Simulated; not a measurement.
## Molecular dynamics of Sr2B5H3O11

input.yaml

```yaml
accuracy: low
crystal:
  lattice:
    - [5.1171, -4.012, 0.0]
    - [5.1171, 4.012, 0.0]
    - [-3.923575, 0.0, 5.043322]
  atoms:
    - { symbol: Sr, position: [0.21549528, 0.18710328, 0.85838743] }
    - { symbol: Sr, position: [0.67071783, 0.82710033, 0.07471437] }
    - { symbol: B, position: [0.72108389, 0.20241115, 0.74695853] }
    - { symbol: B, position: [0.84705609, 0.33345471, 0.25112502] }
    - { symbol: B, position: [0.60506949, 0.45990263, 0.50385382] }
    - { symbol: B, position: [0.28034011, 0.29338734, 0.49387168] }
    - { symbol: B, position: [0.76708662, 0.78666629, 0.55154876] }
    - { symbol: H, position: [0.17558475, 0.80917941, 0.21419424] }
    - { symbol: H, position: [0.18907308, 0.76759682, 0.77759776] }
    - { symbol: H, position: [0.09989583, 0.7204165, 0.38106048] }
    - { symbol: O, position: [0.04930578, 0.27624697, 0.45494763] }
    - { symbol: O, position: [0.85716256, 0.99007762, 0.61844088] }
    - { symbol: O, position: [0.45541648, 0.14580625, 0.59774052] }
    - { symbol: O, position: [0.86242549, 0.60020992, 0.4004867] }
    - { symbol: O, position: [0.84833946, 0.21716605, 0.00097293] }
    - { symbol: O, position: [0.25486989, 0.8005427, 0.96255197] }
    - { symbol: O, position: [0.1048204, 0.68893158, 0.20421583] }
    - { symbol: O, position: [0.77252478, 0.38315395, 0.71470217] }
    - { symbol: O, position: [0.60126295, 0.28984821, 0.25059174] }
    - { symbol: O, position: [0.37320325, 0.45626358, 0.50391084] }
    - { symbol: O, position: [0.61966599, 0.71283693, 0.60232369] }
basis:
  ecutwfc: 420.0
kpoints:
  mp_grid: { grid: [2, 2, 2] }
hamiltonian:
  xc: pbe
scf:
  occupations: { method: fermi_dirac, width: 0.05 }
  lower_state_search: "off"
md:
  timestep: 0.5
  n_steps: 160
  ensemble: nve
  temperature: 1950.0
  initial_velocities: maxwell_boltzmann
  seed: 32376
```

Command:

```bash
$ dft run input.yaml --threads 1 --pin off --max-ram 3072MiB --backend cpu --events-out ev --progress --plain --runs-dir out
```

It goes on from the last frame of an earlier run, with new velocities.

Output, in part (step lines):

```
md step     0: t =     0.00 fs  T =  1950.0 K  F+E_penalty+E_count = -14174.16531496 eV  E_kin = 5.041140 eV  conserved = -14169.12417500 eV  (9 SCF iters)
md step     1: t =     0.50 fs  T =  1954.6 K  F+E_penalty+E_count = -14174.17735310 eV  E_kin = 5.052931 eV  conserved = -14169.12442174 eV  (8 SCF iters)
md step     2: t =     1.00 fs  T =  1919.1 K  F+E_penalty+E_count = -14174.07972500 eV  E_kin = 4.961330 eV  conserved = -14169.11839479 eV  (8 SCF iters)
md step     3: t =     1.50 fs  T =  1880.7 K  F+E_penalty+E_count = -14173.97317988 eV  E_kin = 4.861920 eV  conserved = -14169.11125990 eV  (8 SCF iters)
md step     4: t =     2.00 fs  T =  1876.5 K  F+E_penalty+E_count = -14173.96408617 eV  E_kin = 4.851216 eV  conserved = -14169.11286977 eV  (8 SCF iters)
md step     5: t =     2.50 fs  T =  1901.0 K  F+E_penalty+E_count = -14174.03460749 eV  E_kin = 4.914387 eV  conserved = -14169.12022086 eV  (6 SCF iters)
md step     6: t =     3.00 fs  T =  1918.5 K  F+E_penalty+E_count = -14174.08209343 eV  E_kin = 4.959586 eV  conserved = -14169.12250761 eV  (5 SCF iters)
md step     7: t =     3.50 fs  T =  1911.8 K  F+E_penalty+E_count = -14174.06206892 eV  E_kin = 4.942258 eV  conserved = -14169.11981089 eV  (5 SCF iters)
[... lines left out ...]
md step   160: t =    80.00 fs  T =  2208.8 K  F+E_penalty+E_count = -14174.82164393 eV  E_kin = 5.710120 eV  conserved = -14169.11152392 eV  (8 SCF iters)
```

The steps, from the saved trajectory:

```json
{"time (fs)": "0.0", "T (K)": "1950", "potential energy less start (eV)": "0.000", "conserved less start (meV/atom)": "0.00"}
{"time (fs)": "2.5", "T (K)": "1901", "potential energy less start (eV)": "0.131", "conserved less start (meV/atom)": "0.19"}
{"time (fs)": "5.0", "T (K)": "1791", "potential energy less start (eV)": "0.416", "conserved less start (meV/atom)": "0.22"}
{"time (fs)": "7.5", "T (K)": "1422", "potential energy less start (eV)": "1.379", "conserved less start (meV/atom)": "0.71"}
{"time (fs)": "10.0", "T (K)": "1639", "potential energy less start (eV)": "0.809", "conserved less start (meV/atom)": "0.25"}
{"time (fs)": "12.5", "T (K)": "1777", "potential energy less start (eV)": "0.459", "conserved less start (meV/atom)": "0.53"}
{"time (fs)": "15.0", "T (K)": "2036", "potential energy less start (eV)": "-0.217", "conserved less start (meV/atom)": "0.20"}
{"time (fs)": "17.5", "T (K)": "1905", "potential energy less start (eV)": "0.128", "conserved less start (meV/atom)": "0.51"}
{"time (fs)": "20.0", "T (K)": "1906", "potential energy less start (eV)": "0.122", "conserved less start (meV/atom)": "0.47"}
{"time (fs)": "22.5", "T (K)": "1806", "potential energy less start (eV)": "0.378", "conserved less start (meV/atom)": "0.25"}
{"time (fs)": "25.0", "T (K)": "1427", "potential energy less start (eV)": "1.362", "conserved less start (meV/atom)": "0.53"}
{"time (fs)": "27.5", "T (K)": "1206", "potential energy less start (eV)": "1.933", "conserved less start (meV/atom)": "0.42"}
{"time (fs)": "30.0", "T (K)": "1040", "potential energy less start (eV)": "2.367", "conserved less start (meV/atom)": "0.68"}
{"time (fs)": "32.5", "T (K)": "1434", "potential energy less start (eV)": "1.343", "conserved less start (meV/atom)": "0.41"}
{"time (fs)": "35.0", "T (K)": "1728", "potential energy less start (eV)": "0.585", "conserved less start (meV/atom)": "0.60"}
{"time (fs)": "37.5", "T (K)": "2026", "potential energy less start (eV)": "-0.193", "conserved less start (meV/atom)": "0.24"}
{"time (fs)": "40.0", "T (K)": "1977", "potential energy less start (eV)": "-0.057", "conserved less start (meV/atom)": "0.54"}
{"time (fs)": "42.5", "T (K)": "2133", "potential energy less start (eV)": "-0.466", "conserved less start (meV/atom)": "0.36"}
{"time (fs)": "45.0", "T (K)": "2059", "potential energy less start (eV)": "-0.270", "conserved less start (meV/atom)": "0.63"}
{"time (fs)": "47.5", "T (K)": "2006", "potential energy less start (eV)": "-0.138", "conserved less start (meV/atom)": "0.25"}
{"time (fs)": "50.0", "T (K)": "1643", "potential energy less start (eV)": "0.805", "conserved less start (meV/atom)": "0.53"}
{"time (fs)": "52.5", "T (K)": "1475", "potential energy less start (eV)": "1.237", "conserved less start (meV/atom)": "0.47"}
{"time (fs)": "55.0", "T (K)": "1409", "potential energy less start (eV)": "1.415", "conserved less start (meV/atom)": "0.72"}
{"time (fs)": "57.5", "T (K)": "1747", "potential energy less start (eV)": "0.529", "conserved less start (meV/atom)": "0.20"}
{"time (fs)": "60.0", "T (K)": "1821", "potential energy less start (eV)": "0.345", "conserved less start (meV/atom)": "0.55"}
{"time (fs)": "62.5", "T (K)": "2090", "potential energy less start (eV)": "-0.353", "conserved less start (meV/atom)": "0.41"}
{"time (fs)": "65.0", "T (K)": "2126", "potential energy less start (eV)": "-0.444", "conserved less start (meV/atom)": "0.58"}
{"time (fs)": "67.5", "T (K)": "2209", "potential energy less start (eV)": "-0.668", "conserved less start (meV/atom)": "0.07"}
{"time (fs)": "70.0", "T (K)": "1930", "potential energy less start (eV)": "0.065", "conserved less start (meV/atom)": "0.66"}
{"time (fs)": "72.5", "T (K)": "2164", "potential energy less start (eV)": "-0.544", "conserved less start (meV/atom)": "0.45"}
{"time (fs)": "75.0", "T (K)": "2343", "potential energy less start (eV)": "-1.006", "conserved less start (meV/atom)": "0.47"}
{"time (fs)": "77.5", "T (K)": "2430", "potential energy less start (eV)": "-1.239", "conserved less start (meV/atom)": "0.13"}
{"time (fs)": "80.0", "T (K)": "2209", "potential energy less start (eV)": "-0.656", "conserved less start (meV/atom)": "0.60"}
```

The run went to its last step. The conserved energy stayed within 0.89 meV per atom of its start (net change 0.6 meV per atom), so the integration is sound. A run of 0.08 ps of so small a system gives no equilibrium averages. Limits of this set-up: coarse k mesh, low accuracy level.

Mean squared displacements from the first frame to the last, about the centre of mass: Sr 0.15 Å², B 0.05 Å², H 1.99 Å², O 0.32 Å².

Last frame:

```xyz
21
Lattice="5.1171 -4.0120 0.0000 5.1171 4.0120 0.0000 -3.9236 0.0000 5.0433" Properties=species:S:1:pos:R:3
Sr -1.455 0.314 4.364
Sr 7.443 0.322 0.440
B 1.535 -2.057 3.765
B 5.022 -1.981 1.333
B 3.269 -0.815 2.456
B 0.950 0.078 2.563
B 5.638 -0.126 2.801
H 4.833 2.444 0.330
H 1.653 2.032 3.947
H 4.829 1.938 1.700
O -0.160 0.769 2.396
O 6.484 1.021 2.837
O 0.693 -0.857 3.672
O 6.171 -1.116 1.885
O 5.261 -2.627 0.120
O 2.441 2.022 4.580
O 4.014 2.018 0.891
O 2.957 -1.456 3.766
O 3.682 -1.355 1.184
O 2.087 0.159 1.891
O 4.381 0.067 3.040
```

Run time: 9.9 min on 1 thread of Arm Neoverse V2, with other jobs on the host, peak memory 0.53 GiB.
